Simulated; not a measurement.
# C: a line through a two-coordinate scan, part 2 of 2

Aim: follow the energy of C (P6_3/mmc, No. 194; 4 atoms in the cell) along one coordinate, amplitude of mode 10 (1264 cm⁻¹), with the other held at amplitude of mode 4 (527 cm⁻¹) = 0.000 Å.

DFT PBE, scalar-relativistic, plane waves, PAW. Earlier steps stand in the parts before.

### 8 Grid point (0.000 Å, 0.015 Å)

A COD entry behind a cell of this session may itself be a prediction, so a difference from it is no test against experiment.

Input file input.yaml:

```yaml
crystal:
  lattice:
    - [2.5116408682, 0.0, 0.0]
    - [-1.2558204341, 2.175144797, 0.0]
    - [0.0, 0.0, 4.1802948982]
  atoms:
    - { symbol: C, position: [0.3333333333, 0.6666666667, 0.0663196709] }
    - { symbol: C, position: [0.6666666667, 0.3333333333, 0.5663196709] }
    - { symbol: C, position: [0.3333333333, 0.6666666667, 0.4336803291] }
    - { symbol: C, position: [0.6666666667, 0.3333333333, 0.9336803291] }
basis:
  ecutwfc: 520.0
kpoints:
  mp_grid: { grid: [12, 12, 6] }
hamiltonian:
  xc: pbe
  pseudopotentials: { kind: paw, paw: { folder: soft_1 } }
scf:
  occupations: { method: gaussian, width: 0.05 }
output:
  forces: true
  stress: true
  eigenvalues: true
```

Launch:

```sh
dft run input.yaml --threads 1 --pin off --max-ram 2048MiB --backend cpu --events-out ev --progress --plain --runs-dir out
```

What it wrote:

```text
[... 28 lines left out ...]
SCF 1 converged in 6 iterations: F = -1003.105229 eV  dr2 = 8.58e-10
SCF converged after 6 iterations
Free energy (F): -1003.105229 eV
Harris-Foulkes:  -1003.105229 eV  (|F-HF|=2.81e-10)
Internal energy: -1003.105229 eV  (E = F + TS)
E sigma→0 (E₀):  -1003.105229 eV
Fermi energy:    15.132742 eV
--- Per-component energies (eV) ---
  E_band       = 68.723160
  E_kinetic    = 358.545563
  E_local      = -223.156892  (includes V_loc(G=0)·N_el)
  E_nonlocal   = 91.761478
  E_hartree    = 53.808164
  E_xc         = -190.610424
  E_vxc        = -235.395263  (∫ρ·V_xc dr)
  E_paw        = -399.767993  (= ΣΔE_a)
  E_vpaw       = -30.647810  (= ΣTr[D̂ρ^β])
  E_aug_tail   = 0.000009  (compensation charges beyond the density's cutoff)
  E_ewald      = -693.685134
  E_smearing   = -0.000000  (= −TS)
  E_closure    = -0.000000  (closes the sum)
  Σ components = -1003.105229   (vs F -1003.105229, Δ=0.00e0)
--- Forces (eV/Å), atoms counted from 1 ---
  atom   1  C     -0.00000000    -0.00000000    -1.11381981
  atom   2  C      0.00000000     0.00000000    -1.11381981
  atom   3  C     -0.00000000    -0.00000000     1.11381981
  atom   4  C     -0.00000000     0.00000000     1.11381981
  max |Σ_I F_I| component: 3.70e-17 eV/Å
--- Stress (GPa, compression-positive) ---
       -0.495734       0.000000       0.000000
        0.000000      -0.495734       0.000000
        0.000000       0.000000       0.418684
  P = ⅓ Tr σ = -0.1909 GPa (-1.909 kbar)
--- Band table (eV; the first three rows and the last of 76) ---
  k-point 0: bands = ["-8.1882", "-2.5517", "-0.3157", "10.5227", "10.5227", "12.5286", "13.7764", "13.7764", "18.2895", "18.2895", "19.3422", "21.6057"]
  k-point 1: bands = ["-8.0014", "-3.7137", "1.1575", "10.6735", "10.6735", "11.4476", "13.4170", "13.4170", "18.6850", "18.6850", "19.8834", "21.5883"]
  k-point 2: bands = ["-7.4431", "-5.2541", "3.6116", "9.0706", "11.1126", "11.1126", "12.6299", "12.6299", "19.6080", "19.6080", "20.7361", "21.5080"]
  k-point 75: bands = ["-0.1113", "-0.1113", "1.1540", "1.1540", "4.1613", "4.1613", "9.0483", "9.0483", "21.1599", "21.1599", "22.3350", "22.3350"]
```

Wall time 3.2 s (1 thread of Arm Neoverse N1, shared host); peak memory 0.28 GiB.

That is 0.033 eV from the zero.

### 9 Grid point (0.000 Å, 0.045 Å)

Input file input.yaml:

```yaml
crystal:
  lattice:
    - [2.5116408682, 0.0, 0.0]
    - [-1.2558204341, 2.175144797, 0.0]
    - [0.0, 0.0, 4.1802948982]
  atoms:
    - { symbol: C, position: [0.3333333333, 0.6666666667, 0.0734961981] }
    - { symbol: C, position: [0.6666666667, 0.3333333333, 0.5734961981] }
    - { symbol: C, position: [0.3333333333, 0.6666666667, 0.4265038019] }
    - { symbol: C, position: [0.6666666667, 0.3333333333, 0.9265038019] }
basis:
  ecutwfc: 520.0
kpoints:
  mp_grid: { grid: [12, 12, 6] }
hamiltonian:
  xc: pbe
  pseudopotentials: { kind: paw, paw: { folder: soft_1 } }
scf:
  occupations: { method: gaussian, width: 0.05 }
output:
  forces: true
  stress: true
  eigenvalues: true
```

Launch:

```sh
dft run input.yaml --threads 1 --pin off --max-ram 2048MiB --backend cpu --events-out ev --progress --plain --runs-dir out
```

What it wrote:

```text
Warning: RAYON_NUM_THREADS=1 ignored (pool sized by the plan → 1); use --threads N
Engine: dft, aarch64-unknown-linux-gnu
Pseudopotentials: kind: paw
Pseudopotential: C, paw, valence charge 4, recommended cutoff 420 eV (normal), <dir>
Functional definition: PBE
  parameter kappa = 0.804
  parameter beta = 0.06672455060314922
  exchange = pbe_x(kappa = kappa, mu = beta*pi^2/3)
  correlation = pbe_c(beta = beta)
Crystal: 4 atoms, lattice volume = 22.838 Å³
Basis set: ecut = 520 eV, 627 PW (Γ), exchange–correlation on 40×40×64 points (8 copies of the dense FFT grid, shifted against one another)
Bands: 12, of which v1, the nominal top of the filled ones, is band 8 counted from 1 (7 counted from 0)
Symmetry: 24 space group operations
Space group: P63/mmc (ITA 194), of the structure as read, at distance tolerance 2.8e-5 Å
k-points: 76 of 864
Non-local potential: C, projectors of the file, l = 0: 2, l = 1: 2, l = 2: 1
PAW form: soft (Blöchl's): semilocal exchange-correlation on the pseudo side does not see the compensation charge
PAW one-centre angular grid: C, 110 points (default); XC on 64 Gauss nodes
Initial density: superposition of atomic densities (chi_scale 0.1, normalization cell)
Initial wavefunctions: pseudopotential atomic-orbital guess
Functional: x = pbe(κ = 0.804, μ = 0.2195149727645171), c = pbe(β = 0.06672455060314922)
SCF iter   1: F=—  HF=-1003.920505 eV  |F-HF|=—  |Δ(HF+E_count)|=         —  Δρ=1.37e-1  dr2=3.05e0  ethr=3.10e-3  ⟨swp⟩=5.3  Hψ=4821  notcnv=0
preconditioner: auto → none  [insulator: Δε(μ)=2.302 eV  Ē_g=16.913 eV  σ=0.050 eV  W_gap=1.00  n_scr=2 (ndim 8)  ℏωp=31.1 eV  f_vac=0.000  D(μ)=0.00/eV (n_scr^D=0)  ε∞_Penn≈4.4]
SCF iter   2: F=—  HF=-1002.925096 eV  |F-HF|=—  |Δ(HF+E_count)|=   9.95e-1  Δρ=5.46e-2  dr2=4.24e-1  ethr=3.10e-3  ⟨swp⟩=2.1  Hψ=2378  notcnv=0
SCF iter   3: F=—  HF=-1002.822053 eV  |F-HF|=—  |Δ(HF+E_count)|=   1.03e-1  Δρ=5.93e-3  dr2=2.62e-3  ethr=2.65e-3  ⟨swp⟩=3.0  Hψ=1820  notcnv=0
SCF iter   4: F=—  HF=-1002.822973 eV  |F-HF|=—  |Δ(HF+E_count)|=   9.20e-4  Δρ=2.62e-4  dr2=6.63e-6  ethr=1.64e-5  ⟨swp⟩=2.1  Hψ=1406  notcnv=0
SCF iter   5: F=—  HF=-1002.822999 eV  |F-HF|=—  |Δ(HF+E_count)|=   2.59e-5  Δρ=3.48e-5  dr2=7.58e-8  ethr=6.25e-10  ⟨swp⟩=7.4  Hψ=5239  notcnv=0
SCF iter   6: F=-1002.822999 eV  HF=-1002.822999 eV  |F-HF|=1.11e-9  |Δ(HF+E_count)|=   1.47e-7  Δρ=4.37e-6  dr2=2.56e-9  ethr=4.74e-10  ⟨swp⟩=2.4  Hψ=3349  notcnv=0
SCF 1 converged in 6 iterations: F = -1002.822999 eV  dr2 = 2.56e-9
SCF converged after 6 iterations
Free energy (F): -1002.822999 eV
Harris-Foulkes:  -1002.822999 eV  (|F-HF|=1.11e-9)
Internal energy: -1002.822999 eV  (E = F + TS)
E sigma→0 (E₀):  -1002.822999 eV
Fermi energy:    15.021341 eV
--- Per-component energies (eV) ---
  E_band       = 68.722524
  E_kinetic    = 358.685895
  E_local      = -223.082865  (includes V_loc(G=0)·N_el)
  E_nonlocal   = 91.886541
  E_hartree    = 53.630027
  E_xc         = -190.573375
  E_vxc        = -235.345172  (∫ρ·V_xc dr)
  E_paw        = -399.798275  (= ΣΔE_a)
  E_vpaw       = -30.681685  (= ΣTr[D̂ρ^β])
  E_aug_tail   = 0.000007  (compensation charges beyond the density's cutoff)
  E_ewald      = -693.570954
  E_smearing   = -0.000000  (= −TS)
  E_closure    = 0.000000  (closes the sum)
  Σ components = -1002.822999   (vs F -1002.822999, Δ=0.00e0)
--- Forces (eV/Å), atoms counted from 1 ---
  atom   1  C     -0.00000000    -0.00000000    -3.66040293
  atom   2  C      0.00000000     0.00000000    -3.66040293
  atom   3  C      0.00000000    -0.00000000     3.66040293
  atom   4  C      0.00000000     0.00000000     3.66040293
  max |Σ_I F_I| component: 4.44e-16 eV/Å
--- Stress (GPa, compression-positive) ---
       -0.526413       0.000000       0.000000
        0.000000      -0.526413       0.000000
        0.000000       0.000000       5.743893
  P = ⅓ Tr σ = 1.5637 GPa (15.637 kbar)
--- Band table (eV; the first three rows and the last of 76) ---
  k-point 0: bands = ["-8.1918", "-2.3480", "-0.7786", "10.6490", "10.6490", "11.5275", "14.3374", "14.3374", "17.8560", "17.8560", "20.4028", "21.7588"]
  k-point 1: bands = ["-8.0055", "-3.6780", "0.8480", "10.6307", "10.8081", "10.8081", "13.8683", "13.8683", "18.3691", "18.3691", "20.7492", "21.7625"]
  k-point 2: bands = ["-7.4485", "-5.2549", "3.2917", "8.5048", "11.2743", "11.2743", "12.9360", "12.9360", "19.4592", "19.4592", "21.3155", "21.7502"]
  k-point 75: bands = ["-0.2905", "-0.2905", "1.3310", "1.3310", "4.3637", "4.3637", "8.7142", "8.7142", "21.3870", "21.3870", "21.8688", "21.8688"]
```

It took 3.3 s on 1 thread of Arm Neoverse N1, shared host; peak memory 0.28 GiB.

On the map this point reads 0.315 eV.

### 10 The run at (0.000 Å, 0.060 Å)

Input file input.yaml:

```yaml
crystal:
  lattice:
    - [2.5116408682, 0.0, 0.0]
    - [-1.2558204341, 2.175144797, 0.0]
    - [0.0, 0.0, 4.1802948982]
  atoms:
    - { symbol: C, position: [0.3333333333, 0.6666666667, 0.0770844617] }
    - { symbol: C, position: [0.6666666667, 0.3333333333, 0.5770844617] }
    - { symbol: C, position: [0.3333333333, 0.6666666667, 0.4229155383] }
    - { symbol: C, position: [0.6666666667, 0.3333333333, 0.9229155383] }
basis:
  ecutwfc: 520.0
kpoints:
  mp_grid: { grid: [12, 12, 6] }
hamiltonian:
  xc: pbe
  pseudopotentials: { kind: paw, paw: { folder: soft_1 } }
scf:
  occupations: { method: gaussian, width: 0.05 }
output:
  forces: true
  stress: true
  eigenvalues: true
```

Launch:

```sh
dft run input.yaml --threads 1 --pin off --max-ram 2048MiB --backend cpu --events-out ev --progress --plain --runs-dir out
```

What it wrote:

```text
Warning: RAYON_NUM_THREADS=1 ignored (pool sized by the plan → 1); use --threads N
Engine: dft, aarch64-unknown-linux-gnu
Pseudopotentials: kind: paw
Pseudopotential: C, paw, valence charge 4, recommended cutoff 420 eV (normal), <dir>
Functional definition: PBE
  parameter kappa = 0.804
  parameter beta = 0.06672455060314922
  exchange = pbe_x(kappa = kappa, mu = beta*pi^2/3)
  correlation = pbe_c(beta = beta)
Crystal: 4 atoms, lattice volume = 22.838 Å³
Basis set: ecut = 520 eV, 627 PW (Γ), exchange–correlation on 40×40×64 points (8 copies of the dense FFT grid, shifted against one another)
Bands: 12, of which v1, the nominal top of the filled ones, is band 8 counted from 1 (7 counted from 0)
Symmetry: 24 space group operations
Space group: P63/mmc (ITA 194), of the structure as read, at distance tolerance 2.8e-5 Å
k-points: 76 of 864
Non-local potential: C, projectors of the file, l = 0: 2, l = 1: 2, l = 2: 1
PAW form: soft (Blöchl's): semilocal exchange-correlation on the pseudo side does not see the compensation charge
PAW one-centre angular grid: C, 110 points (default); XC on 64 Gauss nodes
Initial density: superposition of atomic densities (chi_scale 0.1, normalization cell)
Initial wavefunctions: pseudopotential atomic-orbital guess
Functional: x = pbe(κ = 0.804, μ = 0.2195149727645171), c = pbe(β = 0.06672455060314922)
SCF iter   1: F=—  HF=-1003.667409 eV  |F-HF|=—  |Δ(HF+E_count)|=         —  Δρ=1.38e-1  dr2=3.06e0  ethr=3.10e-3  ⟨swp⟩=5.2  Hψ=4800  notcnv=0
preconditioner: auto → none  [insulator: Δε(μ)=1.550 eV  Ē_g=16.837 eV  σ=0.050 eV  W_gap=1.00  n_scr=2 (ndim 8)  ℏωp=31.1 eV  f_vac=0.000  D(μ)=0.00/eV (n_scr^D=0)  ε∞_Penn≈4.4]
SCF iter   2: F=—  HF=-1002.685300 eV  |F-HF|=—  |Δ(HF+E_count)|=   9.82e-1  Δρ=5.70e-2  dr2=4.82e-1  ethr=3.10e-3  ⟨swp⟩=2.1  Hψ=2360  notcnv=0
SCF iter   3: F=—  HF=-1002.559919 eV  |F-HF|=—  |Δ(HF+E_count)|=   1.25e-1  Δρ=4.88e-3  dr2=1.88e-3  ethr=3.01e-3  ⟨swp⟩=2.8  Hψ=1782  notcnv=0
SCF iter   4: F=—  HF=-1002.560967 eV  |F-HF|=—  |Δ(HF+E_count)|=   1.05e-3  Δρ=3.04e-4  dr2=7.56e-6  ethr=1.18e-5  ⟨swp⟩=2.3  Hψ=1489  notcnv=0
SCF iter   5: F=—  HF=-1002.560979 eV  |F-HF|=—  |Δ(HF+E_count)|=   1.18e-5  Δρ=3.92e-5  dr2=1.24e-7  ethr=4.72e-8  ⟨swp⟩=2.2  Hψ=1481  notcnv=0
SCF iter   6: F=-1002.560979 eV  HF=-1002.560979 eV  |F-HF|=4.15e-9  |Δ(HF+E_count)|=   1.68e-7  Δρ=5.88e-6  dr2=3.26e-9  ethr=6.25e-10  ⟨swp⟩=5.6  Hψ=4518  notcnv=0
SCF 1 converged in 6 iterations: F = -1002.560979 eV  dr2 = 3.26e-9
SCF converged after 6 iterations
Free energy (F): -1002.560979 eV
Harris-Foulkes:  -1002.560979 eV  (|F-HF|=4.15e-9)
Internal energy: -1002.560979 eV  (E = F + TS)
E sigma→0 (E₀):  -1002.560979 eV
Fermi energy:    14.965666 eV
--- Per-component energies (eV) ---
  E_band       = 68.612102
  E_kinetic    = 358.915335
  E_local      = -223.586899  (includes V_loc(G=0)·N_el)
  E_nonlocal   = 92.040863
  E_hartree    = 53.653390
  E_xc         = -190.566657
  E_vxc        = -235.333343  (∫ρ·V_xc dr)
  E_paw        = -399.840965  (= ΣΔE_a)
  E_vpaw       = -30.730320  (= ΣTr[D̂ρ^β])
  E_aug_tail   = 0.000005  (compensation charges beyond the density's cutoff)
  E_ewald      = -693.176051
  E_smearing   = -0.000000  (= −TS)
  E_closure    = -0.000000  (closes the sum)
  Σ components = -1002.560979   (vs F -1002.560979, Δ=0.00e0)
--- Forces (eV/Å), atoms counted from 1 ---
  atom   1  C     -0.00000000    -0.00000000    -5.09078599
  atom   2  C      0.00000000     0.00000000    -5.09078599
  atom   3  C     -0.00000000    -0.00000000     5.09078599
  atom   4  C      0.00000000     0.00000000     5.09078599
  max |Σ_I F_I| component: 1.27e-17 eV/Å
--- Stress (GPa, compression-positive) ---
        0.032905       0.000000       0.000000
        0.000000       0.032905       0.000000
        0.000000       0.000000      11.024276
  P = ⅓ Tr σ = 3.6967 GPa (36.967 kbar)
--- Band table (eV; the first three rows and the last of 76) ---
  k-point 0: bands = ["-8.2017", "-2.2430", "-1.0305", "10.6929", "10.6929", "11.0373", "14.6282", "14.6282", "17.6126", "17.6126", "20.9602", "21.8420"]
  k-point 1: bands = ["-8.0159", "-3.6782", "0.6933", "10.2132", "10.8559", "10.8559", "14.0810", "14.0810", "18.2078", "18.2078", "21.2205", "21.8569"]
  k-point 2: bands = ["-7.4601", "-5.2682", "3.1241", "8.2038", "11.3346", "11.3346", "13.0664", "13.0664", "19.3916", "19.3916", "21.6361", "21.8812"]
  k-point 75: bands = ["-0.4081", "-0.4081", "1.4165", "1.4165", "4.4541", "4.4541", "8.5698", "8.5698", "21.3207", "21.3207", "21.6417", "21.6417"]
```

It took 3.2 s on 1 thread of Arm Neoverse N1, shared host; peak memory 0.28 GiB.

Energy on the map's scale: 0.577 eV.

### 11 Results

What follows sums up all 2 parts.

| amplitude of mode 10 (1264 cm⁻¹), largest displacement (Å) | step | energy (eV) | slope (eV per Å) | pressure (GPa) | band gap on the k-mesh (eV) | largest force on an atom (eV/Å) |
| --- | --- | --- | --- | --- | --- | --- |
| −0.060 | 3 | 0.436 | −13.3 | 5.75 | 1.98 | 3.32 |
| −0.045 | 4 | 0.255 | −10.7 | 3.72 | 2.90 | 2.67 |
| −0.030 | 5 | 0.118 | −7.6 | 2.03 | 3.53 | 1.89 |
| −0.015 | 6 | 0.031 | −4.0 | 0.76 | 3.69 | 1.00 |
| 0.000 | – | 0.000 | 0.0 | −0.01 | 3.36 | 0.00 |
| 0.015 | 8 | 0.033 | 4.5 | −0.19 | 2.71 | 1.11 |
| 0.030 | – | 0.136 | 9.3 | 0.30 | 2.05 | 2.33 |
| 0.045 | 9 | 0.315 | 14.6 | 1.56 | 1.37 | 3.66 |
| 0.060 | 10 | 0.577 | 20.4 | 3.70 | 0.68 | 5.09 |

Energies count from the relaxed high-symmetry cell. Rows without a step come from runs not printed here or follow by symmetry. Slopes come from the forces (and the stress, where the cell changes), not from differences of energies.

```tsv
run	outcome
step 7, run with scf.algorithm density_mixing, ecutwfc left out (against step 6)	+1.7 meV/atom
```

In words: The lowest point of the line is at 0.000 Å, 0.000 eV from the zero. A fit to energies and slopes at the lowest point and its two neighbours puts the minimum at 0.0000 Å, with a curvature of about 280 eV per Å². The highest point computed, at 0.060 Å, lies 0.577 eV above the lowest. This is one cut through a surface in two coordinates; it holds the lowest point sampled, which need not be a minimum.

These are semilocal Kohn-Sham gaps, which aren't the measured quantity. Such gaps usually fall short of the measured ones.
